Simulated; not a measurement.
# SnAu5: a trial structure relaxed, part 2 of 3

Where does SnAu5 go from the start given, structure reported for this formula (R32, No. 155)?

DFT PBE, scalar-relativistic, plane waves, PAW. The steps go on from the part before.

### 3 Rough relaxation on the coarse mesh

Input file input.yaml:

```yaml
crystal:
  lattice:
    - [2.5459997064, 1.4699336158, 4.77767]
    - [-2.5459997064, 1.4699336158, 4.77767]
    - [0.0, -2.9398672317, 4.77767]
  atoms:
    - { symbol: Sn, position: [0.0, 0.0, 0.0] }
    - { symbol: Au, position: [0.6693, 0.6693, 0.6693] }
    - { symbol: Au, position: [0.3307, 0.3307, 0.3307] }
    - { symbol: Au, position: [0.5, 0.17365, 0.82635] }
    - { symbol: Au, position: [0.82635, 0.5, 0.17365] }
    - { symbol: Au, position: [0.17365, 0.82635, 0.5] }
basis:
  ecutwfc: 420
kpoints:
  mp_grid: { grid: [6, 6, 6] }
hamiltonian:
  xc: pbe
scf:
  occupations: { method: gaussian, width: 0.1 }
  lower_state_search: "off"
output:
  forces: true
  stress: true
  eigenvalues: true
relax:
  adjacent_minimum: "off"
  f_tol: 0.04
  max_steps: 70
  cell: { stress_tol: 0.4 }
```

Run with:

```
$ dft run input.yaml --threads 1 --pin off --max-ram 2560MiB --backend cpu --events-out ev --progress --plain --runs-dir out
```

The log of the run:

```text
Warning: RAYON_NUM_THREADS=1 ignored (pool sized by the plan → 1); use --threads N
Engine: dft, aarch64-unknown-linux-gnu
Pseudopotentials: kind: paw
Pseudopotential: Sn, paw, valence charge 14, recommended cutoff 420 eV (normal), Sn.paw
Pseudopotential: Au, paw, valence charge 19, recommended cutoff 420 eV (normal), Au.paw
Functional definition: PBE
  parameter kappa = 0.804
  parameter beta = 0.06672455060314922
  exchange = pbe_x(kappa = kappa, mu = beta*pi^2/3)
  correlation = pbe_c(beta = beta)
Crystal: 6 atoms, lattice volume = 107.281 Å³
Basis set: ecut = 420 eV, 2121 PW (Γ), exchange–correlation on 80×80×80 points (8 copies of the dense FFT grid, shifted against one another)
Bands: 66, of which v1, the nominal top of the filled ones, is band 55 counted from 1 (54 counted from 0)
Symmetry: 6 space group operations
Space group: R32 (ITA 155), of the structure as read, at distance tolerance 4.8e-5 Å
k-points: 32 of 216 (time reversal used)
Non-local potential: Sn, projectors of the file, l = 0: 2, l = 1: 2, l = 2: 2, l = 3: 2
Non-local potential: Au, projectors of the file, l = 0: 3, l = 1: 2, l = 2: 2, l = 3: 1
PAW form: soft (Blöchl's): semilocal exchange-correlation on the pseudo side does not see the compensation charge
PAW one-centre angular grid: Sn, 590 points (default); XC on 64 Gauss nodes
PAW one-centre angular grid: Au, 590 points (default); XC on 64 Gauss nodes
Initial density: superposition of atomic densities (neutral atoms: chi_scale 0, normalization atom), corrected by the library's trained network
Initial wavefunctions: pseudopotential atomic-orbital guess
Functional: x = pbe(κ = 0.804, μ = 0.2195149727645171), c = pbe(β = 0.06672455060314922)
SCF iter   1: F=—  HF=-71770.931258 eV  |F-HF|=—  |Δ(HF+E_count)|=         —  Δρ=3.01e-3  dr2=8.27e-3  ethr=1.77e-3  ⟨swp⟩=6.3  Hψ=7462  notcnv=0  defer=35
preconditioner: auto → Kerker (q_TF=auto, 2.736 Å⁻¹)  [metal: Δε(μ)=0.009 eV  Ē_g=12.575 eV  σ=0.100 eV  W_gap=0.05  n_scr=34 (ndim 8)  ℏωp=29.8 eV  f_vac=0.000  D(μ)=3.34/eV (n_scr^D=20)]
SCF iter   2: F=—  HF=-71770.932303 eV  |F-HF|=—  |Δ(HF+E_count)|=   1.04e-3  Δρ=1.63e-3  dr2=2.44e-3  ethr=7.58e-6  ⟨swp⟩=2.2  Hψ=3531  notcnv=0  defer=46
SCF iter   3: F=—  HF=-71770.932565 eV  |F-HF|=—  |Δ(HF+E_count)|=   2.63e-4  Δρ=3.95e-4  dr2=3.14e-4  ethr=2.24e-6  ⟨swp⟩=2.5  Hψ=2822  notcnv=0  defer=46
SCF iter   4: F=—  HF=-71770.932508 eV  |F-HF|=—  |Δ(HF+E_count)|=   5.73e-5  Δρ=1.10e-4  dr2=2.66e-5  ethr=2.88e-7  ⟨swp⟩=2.3  Hψ=2812  notcnv=0  defer=46
SCF iter   5: F=—  HF=-71770.932506 eV  |F-HF|=—  |Δ(HF+E_count)|=   1.43e-6  Δρ=2.69e-5  dr2=1.49e-6  ethr=2.44e-8  ⟨swp⟩=2.1  Hψ=2904  notcnv=0  defer=46
SCF iter   6: F=-71770.932506 eV  HF=-71770.932506 eV  |F-HF|=5.38e-8  |Δ(HF+E_count)|=   1.17e-7  Δρ=9.06e-6  dr2=7.09e-8  ethr=9.17e-11  ⟨swp⟩=8.7  Hψ=10427  notcnv=0
SCF 1 converged in 6 iterations: F = -71770.932506 eV  dr2 = 7.09e-8
relax step   1: F+E_penalty+E_count = -71770.93250618 eV  Δ(F+E_penalty+E_count) = +0.000e0 eV  max|allowed force component| = 8.651e-2 eV/Å  Δτ_max = 0.0000 Å  P = +7.962 GPa  Ω = 107.281 Å³  (6 SCF iters, dr2 threshold 1.00e-7 eV, accepted)
Crystal: 6 atoms, lattice volume = 122.830 Å³
Basis set: ecut = 420 eV, 2393 PW (Γ), exchange–correlation on 80×80×80 points (8 copies of the dense FFT grid, shifted against one another)
Initial density: handed on by an earlier stage of this run
Initial wavefunctions: those handed on with the density
iter 1 solved again at ethr=3.63e-4 eV; its pass at ethr=3.10e-3 eV (dr2=3.96e-1 eV) is discarded
SCF iter   1: F=—  HF=-71770.962727 eV  |F-HF|=—  |Δ(HF+E_count)|=         —  Δρ=1.28e-2  dr2=3.98e-1  ethr=3.63e-4  ⟨swp⟩=2.4  Hψ=10457  notcnv=0
preconditioner: auto → Kerker (q_TF=auto, 2.675 Å⁻¹)  [metal: Δε(μ)=0.024 eV  Ē_g=11.615 eV  σ=0.100 eV  W_gap=0.13  n_scr=46 (ndim 8)  ℏωp=27.8 eV  f_vac=0.000  D(μ)=3.68/eV (n_scr^D=20)]
SCF iter   2: F=—  HF=-71770.884357 eV  |F-HF|=—  |Δ(HF+E_count)|=   7.84e-2  Δρ=6.43e-3  dr2=1.11e-1  ethr=3.63e-4  ⟨swp⟩=2.0  Hψ=2443  notcnv=0
SCF iter   3: F=—  HF=-71770.857981 eV  |F-HF|=—  |Δ(HF+E_count)|=   2.64e-2  Δρ=1.95e-3  dr2=1.00e-2  ethr=1.01e-4  ⟨swp⟩=1.7  Hψ=2524  notcnv=0  defer=1
SCF iter   4: F=—  HF=-71770.855810 eV  |F-HF|=—  |Δ(HF+E_count)|=   2.17e-3  Δρ=3.96e-4  dr2=4.26e-4  ethr=9.22e-6  ⟨swp⟩=2.2  Hψ=2982  notcnv=0  defer=1
SCF iter   5: F=—  HF=-71770.855704 eV  |F-HF|=—  |Δ(HF+E_count)|=   1.07e-4  Δρ=1.51e-4  dr2=5.44e-5  ethr=3.91e-7  ⟨swp⟩=2.1  Hψ=3106  notcnv=0  defer=1
SCF iter   6: F=—  HF=-71770.855691 eV  |F-HF|=—  |Δ(HF+E_count)|=   1.32e-5  Δρ=5.00e-5  dr2=3.38e-6  ethr=4.99e-8  ⟨swp⟩=2.0  Hψ=3087  notcnv=0  defer=1
SCF iter   7: F=-71770.855690 eV  HF=-71770.855691 eV  |F-HF|=3.22e-7  |Δ(HF+E_count)|=   7.29e-8  Δρ=1.68e-5  dr2=5.25e-7  ethr=5.50e-10  ⟨swp⟩=9.3  Hψ=9482  notcnv=0
SCF 2 converged in 7 iterations: F = -71770.855690 eV  dr2 = 5.25e-7
relax step   2: F+E_penalty+E_count = -71770.85569029 eV  Δ(F+E_penalty+E_count) = +7.682e-2 eV  max|allowed force component| = 8.331e-2 eV/Å  Δτ_max = 0.0134 Å  P = -7.142 GPa  Ω = 122.830 Å³  energy of the carried Pulay correction = -5.782e-3 eV  (7 SCF iters, dr2 threshold 6.00e-7 eV, rejected (line search))
Crystal: 6 atoms, lattice volume = 114.307 Å³
Basis set: ecut = 420 eV, 2225 PW (Γ), exchange–correlation on 80×80×80 points (8 copies of the dense FFT grid, shifted against one another)
iter 1 solved again at ethr=8.78e-5 eV; its pass at ethr=3.10e-3 eV (dr2=9.57e-2 eV) is discarded
SCF iter   1: F=—  HF=-71771.107141 eV  |F-HF|=—  |Δ(HF+E_count)|=         —  Δρ=6.81e-3  dr2=9.78e-2  ethr=8.78e-5  ⟨swp⟩=1.9  Hψ=8892  notcnv=0
preconditioner: auto → Kerker (q_TF=auto, 2.707 Å⁻¹)  [metal: Δε(μ)=0.021 eV  Ē_g=12.027 eV  σ=0.100 eV  W_gap=0.12  n_scr=34 (ndim 8)  ℏωp=28.8 eV  f_vac=0.000  D(μ)=3.66/eV (n_scr^D=20)]
SCF iter   2: F=—  HF=-71771.087346 eV  |F-HF|=—  |Δ(HF+E_count)|=   1.98e-2  Δρ=3.35e-3  dr2=2.63e-2  ethr=8.78e-5  ⟨swp⟩=1.0  Hψ=2112  notcnv=0
SCF iter   3: F=—  HF=-71771.081045 eV  |F-HF|=—  |Δ(HF+E_count)|=   6.30e-3  Δρ=1.02e-3  dr2=2.16e-3  ethr=2.41e-5  ⟨swp⟩=2.3  Hψ=2885  notcnv=0
SCF iter   4: F=—  HF=-71771.080525 eV  |F-HF|=—  |Δ(HF+E_count)|=   5.20e-4  Δρ=1.94e-4  dr2=1.12e-4  ethr=1.99e-6  ⟨swp⟩=2.4  Hψ=3447  notcnv=0
SCF iter   5: F=—  HF=-71771.080489 eV  |F-HF|=—  |Δ(HF+E_count)|=   3.61e-5  Δρ=6.69e-5  dr2=1.00e-5  ethr=1.03e-7  ⟨swp⟩=2.7  Hψ=3306  notcnv=0
SCF iter   6: F=—  HF=-71771.080501 eV  |F-HF|=—  |Δ(HF+E_count)|=   1.17e-5  Δρ=2.22e-5  dr2=5.62e-7  ethr=9.20e-9  ⟨swp⟩=2.0  Hψ=3179  notcnv=0
SCF iter   7: F=—  HF=-71771.080519 eV  |F-HF|=—  |Δ(HF+E_count)|=   1.78e-5  Δρ=5.34e-6  dr2=6.14e-8  ethr=5.16e-10  ⟨swp⟩=2.2  Hψ=3325  notcnv=0
SCF iter   8: F=—  HF=-71771.080519 eV  |F-HF|=—  |Δ(HF+E_count)|=   2.08e-9  Δρ=2.36e-6  dr2=6.55e-9  ethr=5.63e-11  ⟨swp⟩=2.4  Hψ=3288  notcnv=0
SCF iter   9: F=-71771.080519 eV  HF=-71771.080519 eV  |F-HF|=5.38e-10  |Δ(HF+E_count)|=   1.59e-9  Δρ=6.91e-7  dr2=1.02e-9  ethr=3.52e-12  ⟨swp⟩=5.6  Hψ=7539  notcnv=0
SCF 3 converged in 9 iterations: F = -71771.080519 eV  dr2 = 1.02e-9
relax step   3: F+E_penalty+E_count = -71771.08051856 eV  Δ(F+E_penalty+E_count) = -1.480e-1 eV  max|allowed force component| = 1.910e-2 eV/Å  Δτ_max = 0.0087 Å  P = -0.629 GPa  Ω = 114.307 Å³  energy of the carried Pulay correction = -2.713e-3 eV  (9 SCF iters, accepted)
[... 8 lines left out ...]
relax step   4: F+E_penalty+E_count = -71771.08367736 eV  Δ(F+E_penalty+E_count) = -3.159e-3 eV  max|allowed force component| = 1.461e-2 eV/Å  Δτ_max = 0.0015 Å  P = -0.140 GPa  Ω = 113.824 Å³  energy of the carried Pulay correction = -2.532e-3 eV  (4 SCF iters, dr2 threshold 6.00e-7 eV, accepted)
[... 10 lines left out ...]
relax step   5: F+E_penalty+E_count = -71771.09534121 eV  Δ(F+E_penalty+E_count) = -1.166e-2 eV  max|allowed force component| = 2.389e-3 eV/Å  Δτ_max = 0.0086 Å  P = +1.323 GPa  Ω = 112.551 Å³  energy of the carried Pulay correction = -2.051e-3 eV  (5 SCF iters, dr2 threshold 6.00e-7 eV, accepted)
[... 10 lines left out ...]
relax step   6: F+E_penalty+E_count = -71771.10368825 eV  Δ(F+E_penalty+E_count) = -8.347e-3 eV  max|allowed force component| = 1.145e-2 eV/Å  Δτ_max = 0.0087 Å  P = +1.729 GPa  Ω = 112.396 Å³  energy of the carried Pulay correction = -1.992e-3 eV  (5 SCF iters, dr2 threshold 6.00e-7 eV, accepted)
[... 11 lines left out ...]
relax step   7: F+E_penalty+E_count = -71771.11207263 eV  Δ(F+E_penalty+E_count) = -8.384e-3 eV  max|allowed force component| = 2.286e-2 eV/Å  Δτ_max = 0.0171 Å  P = -0.449 GPa  Ω = 114.785 Å³  energy of the carried Pulay correction = -2.891e-3 eV  (6 SCF iters, dr2 threshold 6.00e-7 eV, accepted)
[... 9 lines left out ...]
relax step   8: F+E_penalty+E_count = -71771.11395014 eV  Δ(F+E_penalty+E_count) = -1.878e-3 eV  max|allowed force component| = 6.429e-3 eV/Å  Δτ_max = 0.0074 Å  P = -0.058 GPa  Ω = 114.250 Å³  energy of the carried Pulay correction = -2.691e-3 eV  (5 SCF iters, dr2 threshold 6.00e-7 eV, accepted)
Initial wavefunctions: pseudopotential atomic-orbital guess (no wavefunctions were taken with the density)
iter 1 solved again at ethr=4.09e-8 eV; its pass at ethr=3.10e-3 eV (dr2=4.46e-5 eV) is discarded
SCF iter   1: F=—  HF=-71771.114016 eV  |F-HF|=—  |Δ(HF+E_count)|=         —  Δρ=7.31e-4  dr2=1.64e-5  ethr=4.09e-8  ⟨swp⟩=4.0  Hψ=13156  notcnv=0
preconditioner: auto → Kerker (q_TF=auto, 2.707 Å⁻¹)  [metal: Δε(μ)=0.068 eV  Ē_g=12.079 eV  σ=0.100 eV  W_gap=0.37  n_scr=34 (ndim 8)  ℏωp=28.9 eV  f_vac=0.000  D(μ)=1.36/eV (n_scr^D=8)]
SCF iter   2: F=—  HF=-71771.115716 eV  |F-HF|=—  |Δ(HF+E_count)|=   1.70e-3  Δρ=3.72e-4  dr2=4.29e-6  ethr=1.50e-8  ⟨swp⟩=1.0  Hψ=2112  notcnv=0
SCF iter   3: F=—  HF=-71771.116311 eV  |F-HF|=—  |Δ(HF+E_count)|=   5.95e-4  Δρ=7.78e-6  dr2=2.34e-8  ethr=3.93e-9  ⟨swp⟩=2.2  Hψ=3175  notcnv=0
SCF iter   4: F=—  HF=-71771.116311 eV  |F-HF|=—  |Δ(HF+E_count)|=   1.81e-7  Δρ=1.97e-6  dr2=7.82e-9  ethr=3.52e-12  ⟨swp⟩=7.1  Hψ=8776  notcnv=0
SCF iter   5: F=-71771.116311 eV  HF=-71771.116311 eV  |F-HF|=1.89e-10  |Δ(HF+E_count)|=   2.36e-9  Δρ=5.23e-7  dr2=4.24e-10  ethr=3.52e-12  ⟨swp⟩=4.2  Hψ=6678  notcnv=0
SCF 9 converged in 5 iterations: F = -71771.116311 eV  dr2 = 4.24e-10
relax step   9: F+E_penalty+E_count = -71771.11631141 eV  Δ(F+E_penalty+E_count) = -2.361e-3 eV  max|allowed force component| = 6.501e-3 eV/Å  Δτ_max = 0.0000 Å  P = -0.068 GPa  Ω = 114.250 Å³  stress off target by 1.06e-1 GPa  SCF on the basis re-selected at this cell (its energy is not comparable with the rows above)  (5 SCF iters)
basis re-selected at this cell: Δ(F+E_penalty+E_count) = -2.361e-3 eV, ΔP = -0.010 GPa vs the last step (what re-selecting the basis moved, of the pressure what is left beyond the Pulay correction that the steps carried, after the strain that the cell walked since its last selection, with what the two solves' SCF thresholds leave and, on support functions, any second-order correction that the steps lacked; it is no measure of the basis error at this ecutwfc). This SCF's stress stands 1.06e-1 GPa from its target on what of the cell is left free (relax.cell.stress_tol is 4.00e-1 GPa) and its largest allowed force component is 6.50e-3 eV/Å (relax.f_tol is 4.00e-2 eV/Å): within both
SCF converged after 5 iterations
Free energy (F): -71771.116311 eV
Harris-Foulkes:  -71771.116311 eV  (|F-HF|=1.89e-10)
Internal energy: -71771.109534 eV  (E = F + TS)
E sigma→0 (E₀):  -71771.112923 eV
Entropy (-TS):   -0.006778 eV (-1.130 meV/atom)
Fermi energy:    17.853264 eV
--- Per-component energies (eV) ---
  E_band       = -1277.729174
  E_kinetic    = 3208.295900
  E_local      = -10118.118415  (includes V_loc(G=0)·N_el)
  E_nonlocal   = 338.310367
  E_hartree    = 4464.792484
  E_xc         = -1521.433100
  E_vxc        = -1470.648419  (∫ρ·V_xc dr)
  E_paw        = -52670.983898  (= ΣΔE_a)
  E_vpaw       = -2165.160821  (= ΣTr[D̂ρ^β])
  E_aug_tail   = 0.007193  (compensation charges beyond the density's cutoff)
  E_ewald      = -15471.980065
  E_smearing   = -0.006778  (= −TS)
  E_closure    = 0.000000  (closes the sum)
  Σ components = -71771.116311   (vs F -71771.116311, Δ=0.00e0)
--- Forces (eV/Å), atoms counted from 1 ---
  atom   1  Sn    -0.00000000     0.00000000    -0.00000000
  atom   2  Au     0.00000000     0.00000000    -0.00041886
  atom   3  Au     0.00000000    -0.00000000     0.00041886
  atom   4  Au     0.00325059    -0.00563019    -0.00000000
  atom   5  Au     0.00325059     0.00563019     0.00000000
  atom   6  Au    -0.00650118     0.00000000    -0.00000000
  max |Σ_I F_I| component: 5.03e-17 eV/Å
--- Stress (GPa, compression-positive) ---
       -0.048654       0.000000      -0.000000
        0.000000      -0.048654       0.000000
       -0.000000       0.000000      -0.106162
  P = ⅓ Tr σ = -0.0678 GPa (-0.678 kbar)
--- Band table (eV; the first three rows and the last of 32) ---
  k-point 0: bands = ["-87.5995", "-87.5971", "-87.5217", "-87.5183", "-87.5183", "-39.1147", "-39.0888", "-39.0888", "-39.0603", "-39.0427", "-39.0427", "-39.0096", "-39.0096", "-38.9990", "-38.9518", "-38.9518", "-38.9458", "-38.9196", "-38.8950", "-38.8950", "-3.8207", "-3.8207", "-3.8124", "-3.8124", "-3.8084", "7.5177", "11.1002", "12.0644", "12.1112", "12.1112", "12.3294", "12.3294", "12.5546", "13.1231", "13.2596", "13.2596", "13.3850", "13.3850", "13.5219", "13.7129", "13.7129", "14.0376", "14.0376", "14.0857", "14.2270", "14.2270", "15.0175", "15.0175", "15.3531", "15.3668", "15.3668", "16.2840", "16.9665", "18.7605", "18.7605", "19.7113", "20.0016", "20.2021", "20.2021", "21.6467", "21.6467", "22.1514", "22.1769", "23.5410", "23.5410", "30.1406"]
  k-point 1: bands = ["-87.5994", "-87.5973", "-87.5215", "-87.5185", "-87.5184", "-39.1109", "-39.0924", "-39.0843", "-39.0598", "-39.0421", "-39.0407", "-39.0151", "-39.0095", "-39.0000", "-38.9530", "-38.9501", "-38.9411", "-38.9189", "-38.9010", "-38.8967", "-3.8216", "-3.8210", "-3.8133", "-3.8115", "-3.8077", "7.7513", "11.1260", "11.7571", "11.8742", "12.0870", "12.1918", "12.6276", "12.7976", "12.9010", "13.1066", "13.2594", "13.3182", "13.4448", "13.6035", "13.7089", "13.8383", "13.9907", "14.0484", "14.1709", "14.2107", "14.2863", "14.6894", "15.1002", "15.2551", "15.3377", "15.4458", "16.5177", "17.0376", "17.7892", "18.2823", "19.5039", "19.9664", "20.3486", "20.5283", "20.8367", "21.5230", "22.6310", "23.9923", "24.8715", "25.1185", "28.3552"]
  k-point 2: bands = ["-87.5990", "-87.5976", "-87.5209", "-87.5189", "-87.5185", "-39.1021", "-39.0958", "-39.0781", "-39.0588", "-39.0417", "-39.0368", "-39.0234", "-39.0121", "-39.0008", "-38.9535", "-38.9488", "-38.9336", "-38.9164", "-38.9125", "-38.9014", "-3.8233", "-3.8216", "-3.8140", "-3.8109", "-3.8062", "8.3735", "10.7407", "11.6185", "11.8518", "11.8914", "12.1542", "12.5190", "12.7388", "12.8632", "13.0695", "13.1711", "13.3333", "13.4021", "13.5645", "13.6934", "13.8093", "14.0182", "14.0729", "14.2658", "14.3022", "14.5832", "14.8007", "15.0223", "15.2200", "15.2510", "15.5288", "15.8761", "16.8625", "17.3224", "17.7577", "18.9973", "19.3472", "20.2693", "20.9979", "21.3577", "22.7673", "24.8624", "25.7030", "26.6642", "26.9159", "27.1704"]
  k-point 31: bands = ["-87.5993", "-87.5971", "-87.5219", "-87.5183", "-87.5183", "-39.0777", "-39.0777", "-39.0499", "-39.0445", "-39.0422", "-39.0410", "-39.0410", "-39.0215", "-39.0215", "-38.9683", "-38.9507", "-38.9507", "-38.9356", "-38.8970", "-38.8970", "-3.8220", "-3.8220", "-3.8115", "-3.8115", "-3.8063", "8.7608", "10.2862", "12.0519", "12.0519", "12.2112", "12.2112", "12.3600", "12.4886", "12.9453", "12.9558", "12.9558", "13.3030", "13.3030", "13.3364", "13.4215", "13.9173", "13.9173", "14.0119", "14.0119", "14.0695", "14.7784", "14.7784", "15.1860", "15.1860", "15.2613", "15.2613", "15.3086", "16.8925", "18.3485", "18.3485", "18.7823", "19.5620", "19.5620", "22.8486", "23.2327", "23.2327", "24.0732", "24.5520", "24.5520", "27.2321", "27.6240"]
--- Relaxed structure (8 steps of the walk, 7 accepted, 1 SCFs on fresh bases) ---
  F+E_penalty+E_count = -71771.11631141 eV   max|allowed force component| = 6.501e-3 eV/Å   (the final SCF, on the basis selected at the relaxed cell)
  cell:  # Å, volume = 114.2496 Å³
    - [2.656635746584939, 1.5338093634132948, 4.6730459217234985]
    - [-2.656635746584939, 1.5338093634132948, 4.6730459217234985]
    - [4.071196423711333e-34, -3.067618726875495, 4.6730459217074465]
  atoms:
    - { symbol: Sn, position: [-2.03119737150342e-19, 1.3755655429306387e-19, 6.556318285704892e-20] }
    - { symbol: Au, position: [0.6714968851807116, 0.6714968851807116, 0.6714968851807115] }
    - { symbol: Au, position: [0.3285031148192888, 0.3285031148192888, 0.32850311481928873] }
    - { symbol: Au, position: [0.5000000000000002, 0.1791121023088843, 0.8208878976911163] }
    - { symbol: Au, position: [0.8208878976911161, 0.5000000000000001, 0.1791121023088839] }
    - { symbol: Au, position: [0.1791121023088842, 0.8208878976911161, 0.5000000000000001] }
```

It took 3.8 min on 1 thread of Arm Neoverse V1, shared host; peak memory 0.47 GiB.

The steps of the relaxation:

```csv
step,E - E(step 1) (eV/cell),largest force component (eV/Å),pressure (GPa),volume (Å³)
1,0.0000,0.0865,7.96,107.28
2,0.0768,0.0833,-7.14,122.83
3,-0.1480,0.0191,-0.63,114.31
4,-0.1512,0.0146,-0.14,113.82
5,-0.1628,0.0024,1.32,112.55
6,-0.1712,0.0115,1.73,112.40
7,-0.1796,0.0229,-0.45,114.79
8,-0.1814,0.0064,-0.06,114.25
9,-0.1838,0.0065,-0.07,114.25
```

Step 1 is the start. Step 9 repeats the geometry before it on a plane-wave basis chosen anew for that cell, so its energy need not be comparable with the rows above. Step 2 was tried and not accepted.

Lengths and angles in the start's conventional setting:

|  | before | after | change |
| --- | --- | --- | --- |
| a (Å) | 5.092 | 5.313 | +4.3 % |
| b (Å) | 5.092 | 5.313 | +4.3 % |
| c (Å) | 14.333 | 14.019 | -2.2 % |
| volume (Å³/atom) | 17.88 | 19.04 | +6.5 % |
| shortest distance (Å) | 2.878 | 2.899 | +0.7 % |
| space group (0.01 Å) | R32 | R32 | same |

Forces and stress were held to the start's 6 operations: a distortion of lower symmetry was not tested.

(Part 2 of 3 ends here.)
